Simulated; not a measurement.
# ZrO₂: energy over two strains, part 2 of 2

Aim: map the energy of ZrO₂ (I4_1/amd, No. 141; 6 atoms in the cell) over two coordinates, and find its wells, ridges and stiffness.

DFT PBE, scalar-relativistic, plane waves, PAW. The steps go on from the part before.

### Step 7. Grid point (0 %, 3.5 %)

input.yaml reads:

```yaml
crystal:
  lattice:
    - [-2.015452514, 2.015452514, 5.5692378899]
    - [2.015452514, -2.015452514, 5.5692378899]
    - [2.015452514, 2.015452514, -5.5692378899]
  atoms:
    - { symbol: Zr, position: [0.0, 0.0, 0.0] }
    - { symbol: Zr, position: [0.75, 0.25, 0.5] }
    - { symbol: O, position: [0.7988244915, 0.7988244915, 0.0] }
    - { symbol: O, position: [0.2011755085, 0.2011755085, 0.0] }
    - { symbol: O, position: [0.9511755085, 0.4511755085, 0.5] }
    - { symbol: O, position: [0.5488244915, 0.0488244915, 0.5] }
basis:
  ecutwfc: 520.0
kpoints:
  mp_grid: { grid: [8, 8, 8] }
hamiltonian:
  xc: pbe
scf:
  occupations: { method: gaussian, width: 0.05 }
output:
  forces: true
  stress: true
  eigenvalues: true
```

Command:

```sh
$ dft run input.yaml --threads 2 --pin off --max-ram 4096MiB --backend cpu --events-out ev --progress --plain --runs-dir out
```

The program printed, cut to the lines that bear on the results:

```text
[...]
SCF converged after 6 iterations
Free energy (F): -10647.947154 eV
[...]
E sigma→0 (E₀):  -10647.947154 eV
Fermi energy:    8.300766 eV
[...]
--- Forces (eV/Å), atoms counted from 1 ---
  atom   1  Zr    -0.00000000     0.00000000     0.00000000
  atom   2  Zr     0.00000000     0.00000000    -0.00000000
  atom   3  O      0.00000000     0.00000000     0.40668239
  atom   4  O      0.00000000     0.00000000    -0.40668239
  atom   5  O     -0.00000000     0.00000000    -0.40668239
  atom   6  O     -0.00000000    -0.00000000     0.40668239
[...]
--- Stress (GPa, compression-positive) ---
       -3.826027      -0.000000       0.000000
       -0.000000      -3.826027       0.000000
        0.000000       0.000000      -9.489000
  P = ⅓ Tr σ = -5.7137 GPa (-57.137 kbar)
--- Band table (eV; the first three rows and the last of 59) ---
[...]
```

It took 11 s on 2 threads of Intel Xeon at 2.50GHz (Skylake/Cascade Lake), shared host; peak memory 0.5 GiB.

Energy on the map's scale: 16 meV/atom.

### Step 8. Grid point (2 %, −7.0 %)

input.yaml: that of step 7 with these lines changed.

```diff
@@ -2,5 +2,5 @@
   lattice:
-    - [-2.015452514, 2.015452514, 5.5692378899]
-    - [2.015452514, -2.015452514, 5.5692378899]
-    - [2.015452514, 2.015452514, -5.5692378899]
+    - [-2.0557615643, 2.015452514, 5.0042427416]
+    - [2.0557615643, -2.015452514, 5.0042427416]
+    - [2.0557615643, 2.015452514, -5.0042427416]
   atoms:
@@ -24 +24,5 @@
   eigenvalues: true
+  write_density: true
+  write_potential: true
+  elf: true
+  volumetric_format: npy
```

Command:

```sh
$ dft run input.yaml --threads 2 --pin off --max-ram 4096MiB --backend cpu --events-out ev --progress --plain --runs-dir out
```

The program printed, cut to the lines that bear on the results:

```text
[...]
SCF converged after 7 iterations
Free energy (F): -10647.519000 eV
[...]
E sigma→0 (E₀):  -10647.519000 eV
Fermi energy:    9.244589 eV
[...]
--- Forces (eV/Å), atoms counted from 1 ---
  atom   1  Zr     0.00000000     0.00000000    -0.51894623
  atom   2  Zr     0.00000000     0.00000000     0.51894623
  atom   3  O      0.00000000     0.00000000    -1.76510874
  atom   4  O      0.00000000     0.00000000     1.73706853
  atom   5  O      0.00000000     0.00000000     1.76510874
  atom   6  O      0.00000000     0.00000000    -1.73706853
[...]
--- Stress (GPa, compression-positive) ---
        1.266899       0.000000       0.000000
        0.000000       8.848073       0.000000
        0.000000       0.000000      31.408585
  P = ⅓ Tr σ = 13.8412 GPa (138.412 kbar)
--- Band table (eV; the first three rows and the last of 95) ---
[...]
```

Wall time 25 s (2 threads of Intel Xeon at 2.50GHz (Skylake/Cascade Lake), shared host); peak memory 0.59 GiB.

The maps below are laid out on this run's own conventional cell (a, b, c = 4.031, 4.112, 10.008 Å).

Density in a lattice plane of the grid's cell (edges 4.03 and 10.01 Å, at 0.000 of the third edge), which holds Zr and O.

Values in e/Å³, 12 rows by 6 columns:
```
1.45 0.42 0.08 0.08 0.08 0.42
5.30 0.99 0.07 0.01 0.07 0.99
3.37 0.66 0.05 0.01 0.05 0.66
0.09 0.05 0.02 0.01 0.02 0.05
0.01 0.02 0.04 0.08 0.04 0.02
0.01 0.05 0.64 3.25 0.64 0.05
0.01 0.07 1.00 5.38 1.00 0.07
0.09 0.08 0.44 1.49 0.44 0.08
3.38 0.85 2.48 2.92 2.48 0.86
5.31 1.09 0.47 1.49 0.47 1.09
1.46 0.45 1.09 5.38 1.10 0.46
2.62 2.54 0.84 3.26 0.84 2.54
```
Columns run along the first of these edges and rows up along the second, over one cell in 6 and 12 even steps from the bottom left corner. Atoms in the plane (fractional): Zr at (0.00, 0.00), Zr at (0.50, 0.25), O at (0.00, 0.80), O at (0.00, 0.20), O at (0.50, 0.45), O at (0.50, 0.05).

ELF in the same plane.

Ten even steps from '0' (0.00) to '9' (0.84):
```
8951686159
2210010012
9983000389
2895000598
9983000389
8740000047
1100000001
0000111000
0004787400
0038999830
0059838950
0038999830
1001343100
8615999516
9937808739
2873999378
9950242159
2105999501
8837838738
0873999378
```
Columns run along the first of these edges and rows up along the second, over one cell in 10 and 20 even steps from the bottom left corner. Atoms in the plane (fractional): Zr at (0.00, 0.00), Zr at (0.50, 0.25), O at (0.00, 0.80), O at (0.00, 0.20), O at (0.50, 0.45), O at (0.50, 0.05).

Both are smooth fields of the valence electrons: close to the nuclei they are not physical.

Maxima of ELF outside the ion cores: 0.84 in the shell around O, 0.6 Å from O; 0.84 beside O, off the lines to its neighbours, 0.6 Å from O.

Energy on the map's scale: 88 meV/atom.

### Step 9. The run at (2 %, 3.5 %)

input.yaml: that of step 8 with these lines changed.

```diff
@@ -2,5 +2,5 @@
   lattice:
-    - [-2.0557615643, 2.015452514, 5.0042427416]
-    - [2.0557615643, -2.015452514, 5.0042427416]
-    - [2.0557615643, 2.015452514, -5.0042427416]
+    - [-2.0557615643, 2.015452514, 5.5692378899]
+    - [2.0557615643, -2.015452514, 5.5692378899]
+    - [2.0557615643, 2.015452514, -5.5692378899]
   atoms:
@@ -24,5 +24 @@
   eigenvalues: true
-  write_density: true
-  write_potential: true
-  elf: true
-  volumetric_format: npy
```

Command:

```sh
$ dft run input.yaml --threads 2 --pin off --max-ram 4096MiB --backend cpu --events-out ev --progress --plain --runs-dir out
```

The program printed, cut to the lines that bear on the results:

```text
Warning: RAYON_NUM_THREADS=2 ignored (pool sized by the plan → 2); use --threads N
[...]
[... 4 set-up lines as earlier in the session ...]
[...]
Crystal: 6 atoms, lattice volume = 92.300 Å³
Basis set: ecut = 520 eV, 2493 PW (Γ), FFT grids on a1+a3, a2+a3, a3, exchange–correlation on 60×64×96 points (8 copies of the dense FFT grid, shifted against one another)
Bands: 30, of which v1, the nominal top of the filled ones, is band 24 counted from 1 (23 counted from 0)
Symmetry: 8 space group operations
Space group: Imma (ITA 74), of the structure as read, at distance tolerance 4.5e-5 Å
k-points: 95 of 512
[...]
SCF iter   1: F=—  HF=-10647.863322 eV  |F-HF|=—  |Δ(HF+E_count)|=         —  Δρ=2.56e-3  dr2=1.95e-3  ethr=1.77e-3  ⟨swp⟩=5.0  Hψ=11972  notcnv=0
[...]
SCF iter   7: F=-10647.865660 eV  HF=-10647.865660 eV  |F-HF|=7.56e-9  |Δ(HF+E_count)|=   1.91e-8  Δρ=6.47e-6  dr2=3.18e-8  ethr=2.08e-10  ⟨swp⟩=2.9  Hψ=9862  notcnv=0
[...]
SCF converged after 7 iterations
Free energy (F): -10647.865660 eV
[...]
E sigma→0 (E₀):  -10647.865660 eV
Fermi energy:    8.028005 eV
[...]
--- Forces (eV/Å), atoms counted from 1 ---
  atom   1  Zr     0.00000000    -0.00000000    -0.44279479
  atom   2  Zr    -0.00000000     0.00000000     0.44279479
  atom   3  O     -0.00000000     0.00000000     0.33622759
  atom   4  O      0.00000000     0.00000000    -0.40810959
  atom   5  O      0.00000000    -0.00000000    -0.33622759
  atom   6  O     -0.00000000    -0.00000000     0.40810959
[...]
--- Stress (GPa, compression-positive) ---
      -10.381295       0.000000       0.000000
        0.000000      -4.260682      -0.000000
        0.000000      -0.000000     -11.365380
  P = ⅓ Tr σ = -8.6691 GPa (-86.691 kbar)
--- Band table (eV; the first three rows and the last of 95) ---
[...]
```

Run time: 20 s. Hardware: 2 threads of Intel Xeon at 2.50GHz (Skylake/Cascade Lake), shared host; peak memory 0.58 GiB.

That is 30 meV/atom from the zero.

### Step 10. The run at (2 %, −3.5 %)

input.yaml: that of step 9 with these lines changed.

```diff
@@ -2,5 +2,5 @@
   lattice:
-    - [-2.0557615643, 2.015452514, 5.5692378899]
-    - [2.0557615643, -2.015452514, 5.5692378899]
-    - [2.0557615643, 2.015452514, -5.5692378899]
+    - [-2.0557615643, 2.015452514, 5.1925744577]
+    - [2.0557615643, -2.015452514, 5.1925744577]
+    - [2.0557615643, 2.015452514, -5.1925744577]
   atoms:
```

Command:

```sh
$ dft run input.yaml --threads 2 --pin off --max-ram 4096MiB --backend cpu --events-out ev --progress --plain --runs-dir out
```

The program printed, cut to the lines that bear on the results:

```text
Warning: RAYON_NUM_THREADS=2 ignored (pool sized by the plan → 2); use --threads N
[...]
[... 4 set-up lines as earlier in the session ...]
[...]
Crystal: 6 atoms, lattice volume = 86.057 Å³
Basis set: ecut = 520 eV, 2315 PW (Γ), FFT grids on a1+a3, a2+a3, a3, exchange–correlation on 60×64×90 points (8 copies of the dense FFT grid, shifted against one another)
Bands: 30, of which v1, the nominal top of the filled ones, is band 24 counted from 1 (23 counted from 0)
[... 1 set-up line as earlier in the session ...]
Space group: Imma (ITA 74), of the structure as read, at distance tolerance 4.4e-5 Å
k-points: 95 of 512
[...]
SCF iter   1: F=—  HF=-10647.921575 eV  |F-HF|=—  |Δ(HF+E_count)|=         —  Δρ=2.70e-3  dr2=2.90e-3  ethr=1.77e-3  ⟨swp⟩=5.4  Hψ=12108  notcnv=0
[...]
SCF iter   7: F=-10647.923924 eV  HF=-10647.923924 eV  |F-HF|=2.58e-8  |Δ(HF+E_count)|=   2.52e-8  Δρ=5.17e-6  dr2=1.82e-8  ethr=2.08e-10  ⟨swp⟩=5.2  Hψ=11448  notcnv=0
[...]
SCF converged after 7 iterations
Free energy (F): -10647.923924 eV
[...]
E sigma→0 (E₀):  -10647.923924 eV
Fermi energy:    8.814268 eV
[...]
--- Forces (eV/Å), atoms counted from 1 ---
  atom   1  Zr     0.00000000     0.00000000    -0.49296509
  atom   2  Zr     0.00000000     0.00000000     0.49296509
  atom   3  O      0.00000000     0.00000000    -0.71893706
  atom   4  O      0.00000000     0.00000000     0.67335301
  atom   5  O      0.00000000     0.00000000     0.71893706
  atom   6  O      0.00000000     0.00000000    -0.67335301
[...]
--- Stress (GPa, compression-positive) ---
       -3.183718       0.000000       0.000000
        0.000000       3.851716       0.000000
        0.000000       0.000000      11.405560
  P = ⅓ Tr σ = 4.0245 GPa (40.245 kbar)
--- Band table (eV; the first three rows and the last of 95) ---
[...]
```

Wall time 18 s (2 threads of Intel Xeon at 2.50GHz (Skylake/Cascade Lake), shared host); peak memory 0.56 GiB.

On the map this point reads 20 meV/atom.

### Step 11. Energy over the grid

25 points were computed. Energies in meV/atom, from the relaxed crystal:

| normal strain along z (%) ↓, normal strain along x (%) → | −4 | −2 | 0 | 2 | 4 |
| --- | --- | --- | --- | --- | --- |
| 7.0 | 59 | 50 | 57 | 77 | 108 |
| 3.5 | 33 | 16 | 16 | 30 | 54 |
| 0.0 | 32 | 8 | 0 | 7 | 25 |
| −3.5 | 70 | 37 | 21 | 20 | 31 |
| −7.0 | 163 | 121 | 96 | 88 | 91 |

On the same grid, pressure (GPa):

```csv
"normal strain along z (%) ↓, normal strain along x (%) →",−4,−2,0,2,4
7.0,−2.9,−6.7,−10.0,−12.7,−14.9
3.5,2.0,−2.2,−5.7,−8.7,−11.1
0.0,8.4,3.9,0.0,−3.3,−6.0
−3.5,16.9,11.9,7.6,4.0,1.0
−7.0,28.2,22.6,17.9,13.8,10.4
```

On the same grid, band gap on the k-mesh (eV):

| normal strain along z (%) ↓, normal strain along x (%) → | −4 | −2 | 0 | 2 | 4 |
| --- | --- | --- | --- | --- | --- |
| 7.0 | 4.04 | 3.92 | 3.82 | 3.71 | 3.58 |
| 3.5 | 4.07 | 3.97 | 3.87 | 3.76 | 3.61 |
| 0.0 | 4.04 | 3.98 | 3.91 | 3.77 | 3.62 |
| −3.5 | 3.98 | 3.91 | 3.84 | 3.74 | 3.63 |
| −7.0 | 3.88 | 3.83 | 3.77 | 3.71 | 3.62 |

### Step 12. Summary of results

The summary covers parts 1 to 2.

| quantity | value |
| --- | --- |
| lowest point | (0 %, 0.0 %), 0 meV/atom |
| highest computed point | (−4 %, −7.0 %), 163 meV/atom above the lowest |
| pressure (GPa) | −14.9 at (4 %, 7.0 %) to 28.2 at (−4 %, −7.0 %); 0.0 at the lowest point |
| band gap on the k-mesh (eV) | 3.58 at (4 %, 7.0 %) to 4.07 at (−4 %, 3.5 %); 3.91 at the lowest point |
| time for all points | 7.4 min on 2 threads, shared host |

What this shows: The lowest computed point is at (0 %, 0.0 %), which is the relaxed crystal itself. The grid shows no other well, apart from its symmetry copies. The highest computed point, (−4 %, −7.0 %), lies 163 meV/atom above the lowest. Round the minimum the valley is somewhat tilted: raising normal strain along x shifts the best value of normal strain along z downwards (coupling k₁₂/√(k₁₁k₂₂) about 0.3). A rigid map gives upper bounds: relaxing the other coordinates can only lower a point.

These are semilocal Kohn-Sham gaps, which aren't the measured quantity. Such gaps usually fall short of the measured ones.
